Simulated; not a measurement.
# The molybdenum atom (septet): the correlation ladder, def2-TZVPD, part 2 of 2

Gaussian basis; def2-TZVPD, core rule «outside noble gas», up to 4 orbitals frozen. The steps go on from the part before.

## (9) CASSCF and MRCISD+Q(relaxed), 6 electrons in 6 orbitals

in.yaml

```yaml
crystal:
  periodic: [false, false, false]
  atoms:
    - {symbol: Mo, position_ang: [0.000000, 0.000000, 0.000000]}
basis:
  gaussian: {orbitals: def2-TZVPD}
magnetization: {spin_polarized: false, initial_magnetization: 6}
correlation: {method: fic_mrcisd_q_relaxed, electrons: outside_noble_gas, active_space: {window: {electrons: 6, orbitals: 6}, shells: [{species: Mo, l: s, shell: 5}, {species: Mo, l: d, shell: 4}]}}
```

Command:

```sh
$ dft run in.yaml --threads 1 --pin off --events-out ev --progress --plain --max-ram 2393MiB
```

What it wrote (excerpt; [...] marks lines left out):

```text
Functional definition: HF
  name "HF"
  cite "Fock, Z. Phys. 61, 126 (1930) doi:10.1007/BF01340294"
  parent pbe
[...]
353 factors; integrals over basis functions are off by at most 2.2e-8 eV
[...]
mean field -1838.50965018 eV, -67.5639834575 hartree, gradient 8.3e-6 eV, S^2 12.000000; 0 other end points of the search recorded, 0 dependent functions left out
reference -1838.50965018 eV, -67.5639834575 hartree; 10, 4 occupied and 30, 36 virtual orbitals, 353 factors
state -1838.50965018 eV, -67.5639834575 hartree
contracted CI cycle   1: correlation 0.00000000 eV, 0.0000000000 hartree, residual 1.18e1 eV
contracted CI cycle   2: correlation -1.78050143 eV, -0.0654322206 hartree, residual 8.75e-1 eV
contracted CI cycle   3: correlation -1.80152936 eV, -0.0662049830 hartree, residual 3.23e-1 eV
contracted CI cycle   4: correlation -1.80466804 eV, -0.0663203272 hartree, residual 9.70e-2 eV
contracted CI cycle   5: correlation -1.80497470 eV, -0.0663315968 hartree, residual 3.21e-2 eV
contracted CI cycle   6: correlation -1.80498736 eV, -0.0663320620 hartree, residual 8.16e-3 eV
contracted CI cycle   7: correlation -1.80498779 eV, -0.0663320779 hartree, residual 1.98e-3 eV
contracted CI cycle   8: correlation -1.80498781 eV, -0.0663320785 hartree, residual 3.79e-4 eV
state -1838.50965018 eV, -67.5639834575 hartree; corrected -1840.36717017 eV, -67.6322460581 hartree
Total energy: -1840.36717017 eV, -67.6322460581 hartree
Checks for a lower state left out: starts, orbital_swaps
```

It took 0.48 s on 1 thread of Intel Xeon 6975P-C, shared host.

From the report: 1 determinant; active occupations 1.00, 1.00, 1.00, 1.00, 1.00, 1.00.

## (10) CASSCF and NEVPT4(SD), 6 electrons in 6 orbitals

in.yaml

```yaml
crystal:
  periodic: [false, false, false]
  atoms:
    - {symbol: Mo, position_ang: [0.000000, 0.000000, 0.000000]}
basis:
  gaussian: {orbitals: def2-TZVPD}
magnetization: {spin_polarized: false, initial_magnetization: 6}
correlation: {method: fic_nevpt4_sd, electrons: outside_noble_gas, active_space: {window: {electrons: 6, orbitals: 6}, shells: [{species: Mo, l: s, shell: 5}, {species: Mo, l: d, shell: 4}]}}
```

The command is unchanged.

What it wrote:

```text
Functional definition: HF
  name "HF"
  cite "Fock, Z. Phys. 61, 126 (1930) doi:10.1007/BF01340294"
  parent pbe
  exchange = exact_x
  correlation = 0
353 factors; integrals over basis functions are off by at most 2.2e-8 eV
mean field evaluation 1: about -1838.2615 eV, gradient 1.0e1 eV
mean field evaluation 2: about -1838.2615 eV, gradient 1.0e1 eV
mean field evaluation 4: about -1838.5076 eV, gradient 9.1e-1 eV
mean field evaluation 8: about -1838.5097 eV, gradient 1.1e-3 eV
mean field -1838.50965018 eV, -67.5639834575 hartree, gradient 8.3e-6 eV, S^2 12.000000; 0 other end points of the search recorded, 0 dependent functions left out
reference -1838.50965018 eV, -67.5639834575 hartree; 10, 4 occupied and 30, 36 virtual orbitals, 353 factors
state -1838.50965018 eV, -67.5639834575 hartree
state -1838.50965018 eV, -67.5639834575 hartree; corrected -1840.31211114 eV, -67.6302226759 hartree
Total energy: -1840.31211114 eV, -67.6302226759 hartree
Checks for a lower state left out: starts, orbital_swaps
```

Wall time 0.42 s (1 thread of Intel Xeon 6975P-C, shared host).

From the report: 1 determinant; active occupations 1.00, 1.00, 1.00, 1.00, 1.00, 1.00.

## (11) CASSCF and NEVPT2, 6 electrons in 6 orbitals

in.yaml

```yaml
crystal:
  periodic: [false, false, false]
  atoms:
    - {symbol: Mo, position_ang: [0.000000, 0.000000, 0.000000]}
basis:
  gaussian: {orbitals: def2-TZVPD}
magnetization: {spin_polarized: false, initial_magnetization: 6}
correlation: {method: sc_nevpt2, electrons: outside_noble_gas, active_space: {window: {electrons: 6, orbitals: 6}, shells: [{species: Mo, l: s, shell: 5}, {species: Mo, l: d, shell: 4}]}}
```

Same command.

What it wrote:

```text
Functional definition: HF
  name "HF"
  cite "Fock, Z. Phys. 61, 126 (1930) doi:10.1007/BF01340294"
  parent pbe
  exchange = exact_x
  correlation = 0
353 factors; integrals over basis functions are off by at most 2.2e-8 eV
mean field evaluation 1: about -1838.2615 eV, gradient 1.0e1 eV
mean field evaluation 2: about -1838.2615 eV, gradient 1.0e1 eV
mean field evaluation 4: about -1838.5076 eV, gradient 9.1e-1 eV
mean field evaluation 8: about -1838.5097 eV, gradient 1.1e-3 eV
mean field -1838.50965018 eV, -67.5639834575 hartree, gradient 8.3e-6 eV, S^2 12.000000; 0 other end points of the search recorded, 0 dependent functions left out
reference -1838.50965018 eV, -67.5639834575 hartree; 10, 4 occupied and 30, 36 virtual orbitals, 353 factors
state -1838.50965018 eV, -67.5639834575 hartree
state -1838.50965018 eV, -67.5639834575 hartree; corrected -1839.85824033 eV, -67.6135432313 hartree
Total energy: -1839.85824033 eV, -67.6135432313 hartree
Checks for a lower state left out: starts, orbital_swaps
```

Wall time 0.18 s (1 thread of Intel Xeon 6975P-C, shared host).

From the report: 1 determinant; active occupations 1.00, 1.00, 1.00, 1.00, 1.00, 1.00.

## (12) Full CI

in.yaml

```yaml
crystal:
  periodic: [false, false, false]
  atoms:
    - {symbol: Mo, position_ang: [0.000000, 0.000000, 0.000000]}
basis:
  gaussian: {orbitals: def2-TZVPD}
magnetization: {spin_polarized: false, initial_magnetization: 6}
correlation: {method: fci, electrons: outside_noble_gas}
```

Same command.

What it wrote:

```text
Functional definition: HF
  name "HF"
  cite "Fock, Z. Phys. 61, 126 (1930) doi:10.1007/BF01340294"
  parent pbe
  exchange = exact_x
  correlation = 0
353 factors; integrals over basis functions are off by at most 2.2e-8 eV
mean field evaluation 1: about -1838.2615 eV, gradient 1.0e1 eV
mean field evaluation 2: about -1838.2615 eV, gradient 1.0e1 eV
mean field evaluation 4: about -1838.5076 eV, gradient 9.1e-1 eV
mean field evaluation 8: about -1838.5097 eV, gradient 1.1e-3 eV
mean field -1838.50965018 eV, -67.5639834575 hartree, gradient 8.3e-6 eV, S^2 12.000000; 0 other end points of the search recorded, 0 dependent functions left out
mean field evaluation 16: about -1838.5800 eV, gradient 1.3e-1 eV
4 core orbitals not correlated: weight in the atoms' cores, before any rotation towards them, 1.000 or more for the frozen orbitals, at most 0.000 for the correlated occupied ones
reference -1838.50965018 eV, -67.5639834575 hartree; 6, 0 occupied and 30, 36 virtual orbitals, 353 factors
state -1840.37094843 eV, -67.6323849064 hartree
Total energy: -1840.37094843 eV, -67.6323849064 hartree
```

Run time: 47 s. Hardware: 1 thread of Intel Xeon 6975P-C, shared host; peak memory 0.62 GiB.

From the report: 243,216 determinants, symmetry Ag.

## (13) How many determinants matter

Natural occupations of the FCI state about the gap (report; correlated orbitals 1 to 10): 0.991, 0.989, 0.989, 0.989, 0.989, 0.989, 0.005, 0.005, 0.005, 0.004. The count of effectively unpaired electrons, Σ n²(2 − n)², is 6.00; a single determinant of this spin has 6.

## (14) All levels against the top one

The yardstick is full CI for this spin, exact in this basis with these frozen cores. Rows without a time come out of other runs: HF, MP2 and CCSD of CCSD(T), CCSDT of CCSDT(Q), CASSCF and MRCISD of the multireference runs.

Differences are taken before rounding.

```tsv
method	energy from the lowest RHF (kJ/mol)	from FCI (kJ/mol)	time
RHF	0.0	+179.6	
UHF	-6.9	+172.7	
RMP2	-157.5	+22.1	
UMP2	-164.0	+15.6	
CISD	-174.2	+5.4	0.57 s
RCCSD	-177.3	+2.3	
UCCSD	-183.6	-4.1	
RCCSD(T)	-179.4	+0.2	0.39 s
UCCSD(T)	-185.7	-6.1	0.42 s
RCCSDT	-179.8	-0.2	
UCCSDT	-186.1	-6.6	
RCCSDT(Q)	-179.9	-0.3	1.6 s
UCCSDT(Q)	-186.2	-6.7	1.5 s
CASSCF valence	0.0	+179.6	
NEVPT2 valence	-130.1	+49.5	0.18 s
NEVPT4(SD) valence	-173.9	+5.7	0.42 s
MRCISD valence	-174.2	+5.4	
MRCISD+Q valence	-179.2	+0.4	0.45 s
MRCISD+Q(relaxed) valence	-179.2	+0.4	0.48 s
FCI	-179.6	0	47 s
```

Among the levels timed on like hardware and quicker than the yardstick, those that no quicker one beats, quickest first: NEVPT2 valence (0.18 s, +49.5 kJ/mol); RCCSD(T) (0.39 s, +0.2 kJ/mol). Runs this short are mostly start-up, so their order is noise.

## (15) Results

The summary covers parts 1 to 2.

```
                         quantity                                                                                   value
         FCI below the RHF energy                                                                              -1.8613 eV
                    RMP2 from FCI                                                                            +22.1 kJ/mol
                    UMP2 from FCI                                                                            +15.6 kJ/mol
                   RCCSD from FCI                                                                             +2.3 kJ/mol
                RCCSD(T) from FCI                                                                             +0.2 kJ/mol
                UCCSD(T) from FCI                                                                             -6.1 kJ/mol
               RCCSDT(Q) from FCI                                                                             -0.3 kJ/mol
               UCCSDT(Q) from FCI                                                                             -6.7 kJ/mol
          NEVPT2 valence from FCI                                                                            +49.5 kJ/mol
      NEVPT4(SD) valence from FCI                                                                             +5.7 kJ/mol
        MRCISD+Q valence from FCI                                                                             +0.4 kJ/mol
levels within 1 kcal/mol (43 meV)  RCCSD, UCCSD, RCCSD(T), RCCSDT, RCCSDT(Q), MRCISD+Q valence, MRCISD+Q(relaxed) valence
                    T1 diagnostic                                                                                   0.007
   effectively unpaired electrons                                                                                    6.00
```

What this shows: RCCSD(T) lands +0.2 kJ/mol from the yardstick (0.1 % of the correlation energy). CCSD(T) misses by +0.2 kJ/mol on the restricted determinant and by -6.1 kJ/mol on the unrestricted one; the two need not hold the same state or core. UCCSD, UCCSD(T), RCCSDT, UCCSDT, RCCSDT(Q), UCCSDT(Q) fall below full CI: unrestricted runs freeze a spin-polarised core, another one than full CI's, and coupled cluster isn't variational. One determinant dominates. Of the multireference levels listed MRCISD+Q valence comes nearest in total energy (+0.4 kJ/mol), which doesn't show that its space is the better one. These misses are within one basis, not against nature; the frozen cores of restricted and unrestricted runs differ, which can shift their rows.
